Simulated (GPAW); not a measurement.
Write an ASE script for GPAW 26.7.0 that does the following.

```
Task                : single point
Functional          : PBEsol
Potentials or basis : PAW data sets generated in the run's folder for this functional
Cutoff              : 800 eV
Basis               : pw
k mesh              : 7 × 7 × 7
Occupations         : fermi-dirac, width 0.05 eV
Spin                : no spin polarisation
Maxiter             : 150
```

NaAlO3:

```
Al Na O
1.0
     3.75438    0.00000    0.00000
     0.00000    3.75438    0.00000
     0.00000    0.00000    3.75438
Al Na O
1 1 3
Direct
  0.49765 0.50689 0.49107
  0.99901 0.99303 0.01107
  0.99575 0.50198 0.50081
  0.49173 0.99730 0.50067
  0.49562 0.50791 0.00504
```

The cell comes from a database or a generator and needn't be the stable form of this composition.

The cell isn't the ideal one: atoms moved at random, drawn with an rms of 0.05 Å.

These files were run (other wordings do the same):

run.py

```python
from ase import Atoms
from ase.dft.bandgap import bandgap
from ase.io import write
from ase.units import GPa
from gpaw import GPAW, PW, setup_paths

setup_paths.insert(0, '.')

atoms = Atoms(['Al', 'Na', 'O', 'O', 'O'],
              cell=[[3.75438, 0.0, 0.0],
                    [0.0, 3.75438, 0.0],
                    [0.0, 0.0, 3.75438]],
              scaled_positions=[[0.497653, 0.506895, 0.491071],
                                [-0.000989, -0.006973, 0.011073],
                                [-0.00425, 0.501978, 0.500812],
                                [0.491725, -0.002703, 0.500666],
                                [0.495621, 0.50791, 0.005037]],
              pbc=True)

calc = GPAW(mode=PW(800),
            xc='PBEsol',
            kpts={'size': (7, 7, 7), 'gamma': True},
            occupations={'name': 'fermi-dirac', 'width': 0.05},
            nbands=27,
            convergence={'density': 1e-05, 'energy': 1e-05},
            maxiter=150,
            txt='gpaw.txt')
atoms.calc = calc
energy = atoms.get_potential_energy()
forces = atoms.get_forces()
stress = atoms.get_stress()
calc.write('gs.gpw')
write('result.traj', atoms)
print(f'Energy: {energy:.6f} eV')
print('Forces (eV/A):')
print(forces.round(4))
print('Stress (GPa):', (stress / GPa).round(3))
print('Fermi level:', round(calc.get_fermi_level(), 4), 'eV')
print(f'Gap: {bandgap(calc)[0]:.4f} eV, direct: {bandgap(calc, direct=True)[0]:.4f} eV')
```

Potentials or basis: PAW data sets generated in the run's folder for this functional, pw.

The run is started by

```sh
$ gpaw-setup -f PBEsol Al Na O
$ OMP_NUM_THREADS=1 python run.py
```

It gave:

```json
{
 "Pressure": "-3.7 GPa",
 "Largest force": "1.081 eV/Å",
 "Band gap on the k mesh": "none (metal or under the smearing width)"
}
```

Run time: 3.9 min on 1 thread of Arm Neoverse V1 (shared host), peak memory 0.49 GiB.
